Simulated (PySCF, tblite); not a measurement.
# C19H23OP: NMR shifts

Wanted: NMR shifts for C19H23OP (`Cc1cccc(/C=C/c2ccc(C)c(C)c2P(C)(C)=O)c1`).

Computed with tblite 0.8.0 and PySCF 2.14.0 and routines of our own; the level stands in each step. Atoms count from 0.

**What was measured.**

Supporting information or article, doi 10.1039/c3ra43764g reports, for a solution: ³¹P shift of P16 in CDCl3 against 85 % H3PO4 38.34 ppm.

How close the calculation comes is told below.

### Step 1. The starting structure

44 atoms, charge 0, multiplicity 1; geometry from: force field, distance geometry or constructed start.

### Step 2. Geometry optimisation with GFN2-xTB

What the job is given:

```
{"job": {"kind": "relax", "xc": "GFN2-xTB", "basis": "xTB"}, "charge": 0, "multiplicity": 1}
C      6.316900    -0.095900     0.899000
C      5.030600     0.655900     0.653200
C      5.038800     2.046100     0.576400
C      3.846600     2.740400     0.319800
C      2.652100     2.033300     0.147500
C      2.628200     0.634700     0.194000
C      1.401100    -0.155300     0.028400
C      0.306100     0.248900    -0.627100
C     -0.856600    -0.636200    -0.798700
C     -0.674300    -1.727700    -1.657000
C     -1.708000    -2.613600    -1.929300
C     -2.970500    -2.418300    -1.363500
C     -4.057600    -3.404600    -1.694800
C     -3.189500    -1.297500    -0.524000
C     -4.577700    -1.050300     0.037500
C     -2.118800    -0.411800    -0.183900
P     -2.379200     0.948700     0.957100
C     -0.992600     1.188700     2.073400
C     -2.422900     2.485200     0.018700
O     -3.616400     0.889300     1.822100
C      3.829400    -0.039100     0.463000
H      7.009100     0.506600     1.494500
H      6.127800    -1.014300     1.462800
H      6.780500    -0.348000    -0.055800
H      5.957000     2.611000     0.709300
H      3.845400     3.820900     0.277000
H      1.745800     2.605700    -0.033700
H      1.422200    -1.149800     0.479800
H      0.244200     1.210000    -1.125600
H      0.295300    -1.895100    -2.129600
H     -1.516000    -3.453500    -2.592000
H     -4.813900    -2.933700    -2.333900
H     -4.520100    -3.790300    -0.788300
H     -3.655200    -4.271400    -2.239300
H     -4.863000    -0.006900    -0.101900
H     -5.349100    -1.626900    -0.481700
H     -4.610600    -1.335500     1.090000
H     -0.652300     0.239500     2.482200
H     -1.306100     1.821400     2.909700
H     -0.161500     1.705600     1.593900
H     -2.586500     3.326700     0.694100
H     -1.481200     2.648500    -0.517200
H     -3.235400     2.456300    -0.712700
H      3.841200    -1.131100     0.507500
```

The run is started by

```bash
$ OMP_NUM_THREADS=4 python large_run.py task.json out
```

One launch serves the whole session: the jobs run in the order shown.

Output:

```text
step      E/eV     max force
  0   -1605.95029    3.571
  1   -1606.11227    2.507
  2   -1606.18414    0.380
  3   -1606.21432    0.336
  4   -1606.23428    0.387
  5   -1606.24229    0.200
  6   -1606.25129    0.255
  7   -1606.25763    0.283
  8   -1606.26304    0.144
  9   -1606.26695    0.137
 10   -1606.27081    0.139
 11   -1606.27504    0.162
 12   -1606.27906    0.152
 13   -1606.28248    0.121
 14   -1606.28606    0.131
 15   -1606.29039    0.169
 16   -1606.29545    0.126
 17   -1606.30068    0.122
 18   -1606.30545    0.123
 19   -1606.30946    0.149
 20   -1606.31245    0.101
 21   -1606.31456    0.093
 22   -1606.31558    0.088
 23   -1606.31853    0.086
 24   -1606.31937    0.083
 25   -1606.32128    0.072
 26   -1606.32267    0.101
 27   -1606.32376    0.084
 28   -1606.32480    0.080
 29   -1606.32582    0.074
 30   -1606.32689    0.084
 31   -1606.32798    0.071
 32   -1606.32904    0.062
 33   -1606.33013    0.064
 34   -1606.33137    0.105
 35   -1606.33284    0.116
 36   -1606.33446    0.081
 37   -1606.33610    0.085
 38   -1606.33778    0.087
 39   -1606.33963    0.104
 40   -1606.34179    0.102
 41   -1606.34432    0.096
 42   -1606.34693    0.077
 43   -1606.34923    0.100
 44   -1606.35086    0.081
 45   -1606.35197    0.061
 46   -1606.35291    0.057
 47   -1606.35409    0.107
 48   -1606.35542    0.124
 49   -1606.35665    0.081
 50   -1606.35756    0.053
 51   -1606.35833    0.062
 52   -1606.35921    0.089
 53   -1606.36021    0.076
 54   -1606.36096    0.045
 55   -1606.36150    0.039
 56   -1606.36198    0.049
 57   -1606.36250    0.047
 58   -1606.36299    0.041
 59   -1606.36346    0.040
 60   -1606.36397    0.062
 61   -1606.36456    0.074
 62   -1606.36518    0.056
 63   -1606.36576    0.041
 64   -1606.36630    0.047
 65   -1606.36684    0.049
 66   -1606.36732    0.039
 67   -1606.36766    0.031
 68   -1606.36793    0.028
 69   -1606.36823    0.042
 70   -1606.36862    0.046
 71   -1606.36899    0.033
 72   -1606.36926    0.024
 73   -1606.36949    0.028
 74   -1606.36976    0.035
 75   -1606.37008    0.033
 76   -1606.37040    0.030
 77   -1606.37070    0.028
 78   -1606.37101    0.036
 79   -1606.37134    0.033
 80   -1606.37167    0.030
 81   -1606.37198    0.030
 82   -1606.37230    0.030
 83   -1606.37268    0.036
 84   -1606.37317    0.039
 85   -1606.37374    0.043
 86   -1606.37439    0.043
 87   -1606.37515    0.053
 88   -1606.37599    0.050
 89   -1606.37681    0.053
 90   -1606.37742    0.049
 91   -1606.37783    0.045
 92   -1606.37822    0.042
 93   -1606.37866    0.030
 94   -1606.37914    0.028
 95   -1606.37943    0.030
 96   -1606.37982    0.045
 97   -1606.38020    0.048
 98   -1606.38065    0.042
 99   -1606.38107    0.041
100   -1606.38146    0.038
101   -1606.38179    0.033
102   -1606.38205    0.028
103   -1606.38226    0.021
104   -1606.38241    0.023
105   -1606.38254    0.022
106   -1606.38269    0.022
107   -1606.38286    0.021
108   -1606.38302    0.018
```

The steps of the relaxation:

```csv
step,energy from step 0 (eV),largest force (eV/Å)
0,0.0000,3.5713
1,-0.1620,2.5071
2,-0.2339,0.3804
3,-0.2640,0.3364
4,-0.2840,0.3873
5,-0.2920,0.1995
6,-0.3010,0.2546
7,-0.3073,0.2839
8,-0.3128,0.1445
16,-0.3452,0.1262
25,-0.3710,0.0719
34,-0.3811,0.1052
42,-0.3966,0.0768
51,-0.4080,0.0618
60,-0.4137,0.0613
69,-0.4179,0.0426
77,-0.4204,0.0281
86,-0.4241,0.0425
95,-0.4291,0.0306
104,-0.4321,0.0230
105,-0.4323,0.0215
106,-0.4324,0.0227
107,-0.4326,0.0218
108,-0.4327,0.0185
```

Close pairs (by a distance rule), those that changed most:

```csv
bond,before (Å),after (Å),change (Å)
P16–C17,1.796,1.842,+0.046
C15–P16,1.795,1.841,+0.046
P16–C18,1.801,1.843,+0.042
P16–O19,1.511,1.470,-0.040
C13–C15,1.431,1.399,-0.032
C13–C14,1.518,1.496,-0.022
C8–C15,1.422,1.403,-0.019
C2–C3,1.403,1.385,-0.019
```

The end geometry stands in the next job.

### Step 3. Optimising the geometry at PBE0-D3(BJ)/def2-SVP

What the job is given:

```
{"job": {"xc": "PBE0", "basis": "def2-SVP", "d3": "d3bj", "grid": 1, "kind": "geom"}, "charge": 0, "multiplicity": 1}
C      6.331154    -0.000236     0.947664
C      5.048034     0.707438     0.633867
C      4.993648     2.094593     0.572931
C      3.807127     2.733429     0.254174
C      2.663585     2.004461    -0.004266
C      2.688653     0.608963     0.050696
C      1.526080    -0.224948    -0.194343
C      0.279632     0.189198    -0.449365
C     -0.839805    -0.712217    -0.680843
C     -0.636994    -1.868399    -1.429953
C     -1.685467    -2.722274    -1.697254
C     -2.975660    -2.413624    -1.291814
C     -4.093057    -3.357581    -1.622247
C     -3.210205    -1.229689    -0.581784
C     -4.620855    -0.849208    -0.259860
C     -2.131846    -0.415472    -0.221027
P     -2.393328     0.923051     1.014996
C     -0.892407     1.064122     2.074286
C     -2.506584     2.507693     0.080366
O     -3.556207     0.716251     1.890622
C      3.895669    -0.015392     0.371314
H      6.989559     0.629637     1.540901
H      6.141143    -0.924266     1.488946
H      6.850280    -0.255231     0.023043
H      5.881640     2.676547     0.774151
H      3.776360     3.812517     0.207029
H      1.751902     2.525048    -0.255804
H      1.710531    -1.290219    -0.119358
H      0.054131     1.243555    -0.510014
H      0.349659    -2.085101    -1.812614
H     -1.508073    -3.631418    -2.254720
H     -4.733844    -2.943577    -2.401002
H     -4.708266    -3.551110    -0.746164
H     -3.693484    -4.303331    -1.980389
H     -4.711866     0.224031    -0.134399
H     -5.291124    -1.167784    -1.054633
H     -4.941322    -1.316170     0.670319
H     -0.486585     0.072443     2.262321
H     -1.270705     1.466999     3.012998
H     -0.112547     1.709559     1.686202
H     -2.484814     3.319883     0.805893
H     -1.712205     2.636696    -0.647516
H     -3.468375     2.523455    -0.429775
H      3.930138    -1.095932     0.417637
```

Output:

```text
step   0  E = -1152.74307845  max force = 0.033430
step   1  E = -1152.74965877  max force = 0.003149
step   2  E = -1152.74964947  max force = 0.002191
step   3  E = -1152.74990132  max force = 0.002032
step   4  E = -1152.75000303  max force = 0.002667
step   5  E = -1152.75015347  max force = 0.001425
step   6  E = -1152.75024846  max force = 0.001731
step   7  E = -1152.75033136  max force = 0.001417
step   8  E = -1152.75047859  max force = 0.001559
step   9  E = -1152.75054260  max force = 0.001837
step  10  E = -1152.75072360  max force = 0.001736
step  11  E = -1152.75075446  max force = 0.002139
step  12  E = -1152.75088938  max force = 0.000978
step  13  E = -1152.75097448  max force = 0.001193
step  14  E = -1152.75101623  max force = 0.002596
step  15  E = -1152.75106816  max force = 0.000982
step  16  E = -1152.75105589  max force = 0.000473
step  17  E = -1152.75107917  max force = 0.000190
optimisation converged
```

Wall time 19 min (4 threads of Arm Neoverse V1, shared host); peak memory 3.2 GiB.

The steps of the relaxation:

```csv
step,energy from step 0 (eV),largest force component (eV/Å)
0,0.0000,1.7190
1,-0.1791,0.1619
2,-0.1788,0.1127
3,-0.1857,0.1045
4,-0.1884,0.1371
5,-0.1925,0.0733
6,-0.1951,0.0890
7,-0.1974,0.0729
8,-0.2014,0.0802
9,-0.2031,0.0945
10,-0.2080,0.0893
11,-0.2089,0.1100
12,-0.2125,0.0503
13,-0.2149,0.0613
14,-0.2160,0.1335
15,-0.2174,0.0505
16,-0.2171,0.0243
17,-0.2177,0.0098
```

Distances of close pairs at the start and the end, largest changes first:

```csv
bond,before (Å),after (Å),change (Å)
P16–O19,1.470,1.504,+0.033
P16–C17,1.842,1.818,-0.024
P16–C18,1.843,1.821,-0.022
C8–C15,1.403,1.424,+0.021
C13–C15,1.399,1.415,+0.016
C11–C13,1.400,1.416,+0.016
C14–H35,1.087,1.103,+0.015
C12–H32,1.088,1.102,+0.014
```

The end geometry stands in the next job.

```csv
at the end point,value
point group (found at 0.08 Å tolerance),C1
"rotational constants (GHz, main isotopes)","0.526, 0.137, 0.116"
dipole moment (D),4.09
```

### Step 4. NMR shifts: GIAO PBE0/pcSseg-2

What the job is given:

```
{"job": {"kind": "nmr", "xc": "PBE0", "basis": "pcSseg-2", "pop": true}, "charge": 0, "multiplicity": 1}
C      6.428389     0.086207     0.862665
C      5.141164     0.771638     0.505704
C      5.070118     2.164197     0.398141
C      3.877024     2.787500     0.030748
C      2.738687     2.036776    -0.230186
C      2.772613     0.635696    -0.119448
C      1.604182    -0.212740    -0.353509
C      0.342220     0.206082    -0.565350
C     -0.805580    -0.672282    -0.826904
C     -0.584169    -1.812275    -1.606987
C     -1.622092    -2.674297    -1.922406
C     -2.921468    -2.416758    -1.493991
C     -4.029424    -3.350186    -1.881051
C     -3.185113    -1.270412    -0.705156
C     -4.618224    -1.045302    -0.308213
C     -2.121756    -0.405528    -0.354136
P     -2.411819     1.032280     0.775168
C     -1.079413     1.032094     2.012543
C     -2.209998     2.527569    -0.245139
O     -3.740960     1.058686     1.477590
C      3.984917     0.030850     0.245828
H      7.081589     0.739928     1.458192
H      6.250128    -0.835020     1.436229
H      6.987114    -0.197024    -0.045040
H      5.958779     2.767758     0.601702
H      3.838982     3.876196    -0.055119
H      1.818744     2.543113    -0.530318
H      1.793725    -1.290745    -0.308395
H      0.152031     1.280770    -0.557818
H      0.416831    -1.997854    -2.001146
H     -1.424886    -3.556071    -2.538242
H     -4.813160    -2.834819    -2.459236
H     -4.527976    -3.778340    -0.996579
H     -3.648911    -4.180787    -2.491047
H     -4.743682    -0.173557     0.341124
H     -5.239226    -0.925774    -1.211408
H     -5.011075    -1.927344     0.222078
H     -1.023989     0.029832     2.460778
H     -1.414888     1.739117     2.785665
H     -0.086909     1.316875     1.645426
H     -2.344255     3.395596     0.417258
H     -1.251394     2.609469    -0.773523
H     -3.026510     2.526058    -0.981548
H      4.020146    -1.059429     0.334351
```

Level: GIAO PBE0/pcSseg-2 NMR shielding, non-relativistic, gas phase.

Output:

```text
nearly dependent basis: matrix products in double precision
start: PBE on a coarse grid of 35494 points
cycle   1  E = -1153.1375384729  dE =  2.592e+00  |g| = 1.390e+00  |ddm| = 5.581e+00
cycle   2  E = -1148.8512142385  dE =  4.286e+00  |g| = 3.666e+00  |ddm| = 2.950e+01
cycle   3  E = -1153.1111146606  dE = -4.260e+00  |g| = 1.300e+00  |ddm| = 2.810e+01
cycle   4  E = -1153.5622868052  dE = -4.512e-01  |g| = 2.144e-01  |ddm| = 3.089e+00
cycle   5  E = -1153.5207829462  dE =  4.150e-02  |g| = 4.387e-01  |ddm| = 1.037e+00
cycle   6  E = -1153.5757067615  dE = -5.492e-02  |g| = 6.366e-02  |ddm| = 6.103e-01
cycle   7  E = -1153.5765652447  dE = -8.585e-04  |g| = 3.153e-02  |ddm| = 1.640e-01
cycle   8  E = -1153.5767790552  dE = -2.138e-04  |g| = 1.165e-02  |ddm| = 6.037e-02
cycle   9  E = -1153.5768111514  dE = -3.210e-05  |g| = 4.982e-03  |ddm| = 2.402e-02
final grid: 320604 points
cycle  10  E = -1153.6990057241  dE = -1.431e-02  |g| = 6.676e-02  |ddm| = 1.583e+00
cycle  11  E = -1153.6976652397  dE =  1.340e-03  |g| = 1.074e-01  |ddm| = 2.863e-01
cycle  12  E = -1153.6999448020  dE = -2.280e-03  |g| = 1.876e-02  |ddm| = 2.116e-01
cycle  13  E = -1153.7000076945  dE = -6.289e-05  |g| = 5.250e-03  |ddm| = 4.434e-02
cycle  14  E = -1153.7000127648  dE = -5.070e-06  |g| = 2.795e-03  |ddm| = 1.325e-02
cycle  15  E = -1153.7000148321  dE = -2.067e-06  |g| = 6.417e-04  |ddm| = 6.002e-03
cycle  16  E = -1153.7000149339  dE = -1.018e-07  |g| = 1.642e-04  |ddm| = 1.394e-03
cycle  17  E = -1153.7000149395  dE = -5.577e-09  |g| = 7.006e-05  |ddm| = 3.423e-04
converged SCF energy = -1153.7000149395

GIAO shielding tensors (ppm)
atom      isotropic    diamagn.    paramagn.     s11        s22        s33       span
  0 C      160.463     232.016     -71.553    138.091    155.741    187.556     49.465
  1 C       34.098     257.021    -222.924    -73.204      4.179    171.318    244.523
  2 C       45.719     255.877    -210.158    -60.640     39.812    157.984    218.625
  3 C       45.899     255.066    -209.167    -68.660     35.534    170.823    239.483
  4 C       55.674     262.229    -206.555    -49.909     41.066    175.866    225.775
  5 C       37.237     246.296    -209.059    -58.899     -0.116    170.725    229.624
  6 C       42.613     259.825    -217.212    -49.995     48.195    129.640    179.635
  7 C       43.141     261.356    -218.214    -64.497     42.412    151.508    216.005
  8 C       36.199     250.904    -214.705    -56.963      0.333    165.227    222.190
  9 C       50.325     266.705    -216.380    -54.104     44.858    160.220    214.324
 10 C       42.560     263.537    -220.977    -66.215     42.278    151.617    217.831
 11 C       33.036     264.576    -231.540    -72.164      5.931    165.340    237.504
 12 C      159.956     235.969     -76.013    145.803    155.246    178.818     33.015
 13 C       25.071     251.060    -225.990    -72.976    -15.913    164.101    237.078
 14 C      167.222     230.875     -63.653    154.986    172.182    174.498     19.512
 15 C       43.677     269.617    -225.940    -35.879     11.625    155.285    191.165
 16 P      280.375     966.135    -685.759    200.095    206.773    434.258    234.163
 17 C      160.366     258.094     -97.728    139.286    160.370    181.442     42.157
 18 C      162.864     253.120     -90.257    146.938    157.089    184.564     37.626
 19 O      203.447     387.707    -184.260     94.748    226.221    289.374    194.626
 20 C       42.824     264.782    -221.958    -55.030     40.714    142.787    197.817
 21 H       28.961      21.899       7.061     23.965     28.414     34.503     10.538
 22 H       28.901      27.452       1.449     23.872     28.937     33.894     10.022
 23 H       28.602      23.246       5.356     25.136     26.140     34.529      9.393
 24 H       23.913      26.664      -2.751     20.461     23.068     28.210      7.749
 25 H       23.736      30.328      -6.593     20.098     23.417     27.692      7.594
 26 H       23.410      40.898     -17.487     18.796     22.181     29.254     10.459
 27 H       24.297      43.661     -19.363     19.917     22.157     30.818     10.900
 28 H       23.305      46.713     -23.408     18.431     20.606     30.879     12.447
 29 H       23.712      40.710     -16.997     19.050     22.647     29.441     10.391
 30 H       23.775      37.567     -13.792     19.724     22.990     28.611      8.887
 31 H       28.861      23.066       5.795     24.001     28.410     34.172     10.171
 32 H       28.827      24.822       4.004     24.110     28.288     34.082      9.972
 33 H       29.061      26.465       2.595     23.725     28.876     34.582     10.858
 34 H       24.745      29.403      -4.658     14.099     23.441     36.696     22.598
 35 H       29.666      24.507       5.159     24.943     28.728     35.327     10.384
 36 H       29.436      24.974       4.462     24.595     28.923     34.789     10.194
 37 H       29.817      37.531      -7.714     27.796     28.454     33.202      5.406
 38 H       29.843      33.683      -3.840     26.074     28.272     35.183      9.109
 39 H       29.325      40.811     -11.486     23.676     27.760     36.537     12.861
 40 H       29.540      31.336      -1.796     26.452     27.247     34.921      8.469
 41 H       29.280      38.246      -8.966     23.979     28.982     34.879     10.900
 42 H       29.563      32.005      -2.442     25.798     28.857     34.035      8.237
 43 H       23.930      42.088     -18.158     19.960     21.410     30.420     10.460
```

It took 3.8 min on 4 threads of Arm Neoverse V1, shared host; peak memory 4.3 GiB.

The references, computed at this level on geometries of the same kind, shield at (ppm): ¹H TMS 31.25, ¹³C TMS 184.1, ¹⁷O H2O 328.2, ³¹P H3PO4 296.6. Their shielding less the atom's gives the shift. The references are single molecules in the gas phase, so shifts against H2O, NH3, PH3, H3PO4 or CFCl3 are not on the usual liquid scales and can be off by tens of ppm. Atoms listed in one row are averaged.

```csv
atoms,environment,σ (ppm),δ (ppm),measured
C13,substituted aromatic carbon,25.1,159.1,–
C11,substituted aromatic carbon,33.0,151.1,–
C1,substituted aromatic carbon,34.1,150.0,–
C8,substituted aromatic carbon,36.2,147.9,–
C5,substituted aromatic carbon,37.2,146.9,–
C10,aromatic CH,42.6,141.6,–
C6,alkene CH,42.6,141.5,–
C20,aromatic CH,42.8,141.3,–
C7,alkene CH,43.1,141.0,–
C15,substituted aromatic carbon,43.7,140.4,–
C2,aromatic CH,45.7,138.4,–
C3,aromatic CH,45.9,138.2,–
C9,aromatic CH,50.3,133.8,–
C4,aromatic CH,55.7,128.5,–
C12,methyl carbon on an aromatic ring,160.0,24.2,–
C0,methyl carbon on an aromatic ring,160.5,23.7,–
"C17, C18",methyl carbon bonded to P,161.6,22.5,–
C14,methyl carbon on an aromatic ring,167.2,16.9,–
H28,hydrogen on an alkene CH,23.31,7.94,–
H26,hydrogen on an aromatic CH,23.41,7.83,–
H29,hydrogen on an aromatic CH,23.71,7.53,–
H25,hydrogen on an aromatic CH,23.74,7.51,–
H30,hydrogen on an aromatic CH,23.78,7.47,–
H24,hydrogen on an aromatic CH,23.91,7.33,–
H43,hydrogen on an aromatic CH,23.93,7.32,–
H27,hydrogen on an alkene CH,24.30,6.95,–
"H34, H35, H36",hydrogen on a methyl carbon on an aromatic ring,27.95,3.30,–
"H21, H22, H23",hydrogen on a methyl carbon on an aromatic ring,28.82,2.42,–
"H31, H32, H33",hydrogen on a methyl carbon on an aromatic ring,28.92,2.33,–
"H37, H38, H39, H40, H41, H42",hydrogen on a methyl carbon bonded to P,29.56,1.68,–
P16,"phosphorus bonded to 3 C, O",280.4,16.2,38.3
O19,P=O oxygen,203.4,124.7,–
```

Measured values: solution, CDCl3; supporting information or article, doi 10.1039/c3ra43764g, against 85 % H3PO4.

The run also stored atomic charges by several schemes (e):

```csv
atoms,Mulliken,IAO,Hirshfeld,ESP fit
C0,-0.08,-0.43,-0.12,-0.66
C1,0.19,0.02,0.01,0.49
C2,-0.13,-0.16,-0.06,-0.35
C3,-0.05,-0.14,-0.05,-0.07
C4,-0.14,-0.16,-0.05,-0.29
C5,0.47,0.00,0.00,0.33
C6,-0.11,-0.14,-0.04,-0.26
C7,-0.13,-0.15,-0.05,-0.19
C8,0.64,0.00,-0.01,0.22
C9,-0.27,-0.16,-0.06,-0.21
C10,-0.18,-0.15,-0.05,-0.28
C11,0.08,0.01,0.01,0.24
C12,-0.03,-0.43,-0.12,-0.57
C13,0.04,0.03,0.02,0.31
C14,0.00,-0.45,-0.14,-0.67
C15,-0.40,-0.29,-0.06,-0.51
P16,0.64,1.54,0.43,1.23
"C17, C18",-0.20,-0.70,-0.17,-0.78
O19,-0.64,-0.95,-0.38,-0.73
C20,-0.30,-0.16,-0.05,-0.46
```

Mayer bond orders: C0–C1 0.99, C1–C2 1.37, C2–C3 1.43, C3–C4 1.46, C4–C5 1.35, C5–C6 0.96, C6–C7 1.73, C7–C8 0.77, C8–C9 1.45, C9–C10 1.48, C10–C11 1.36, C11–C12 1.05, C11–C13 1.40, C13–C14 1.09, C13–C15 1.21, C15–P16 1.02, P16–C17 0.92, P16–C18 0.93.

Ring of atoms C1, C2, C3, C4, C5, C20: NICS(0) -7.2, NICS(1) -8.9, NICS(1)zz -24.8 ppm (means of both faces).

Ring of atoms C8, C9, C10, C11, C13, C15: NICS(0) -7.7, NICS(1) -9.2, NICS(1)zz -24.4 ppm (means of both faces).

[end of part 1 of 2]
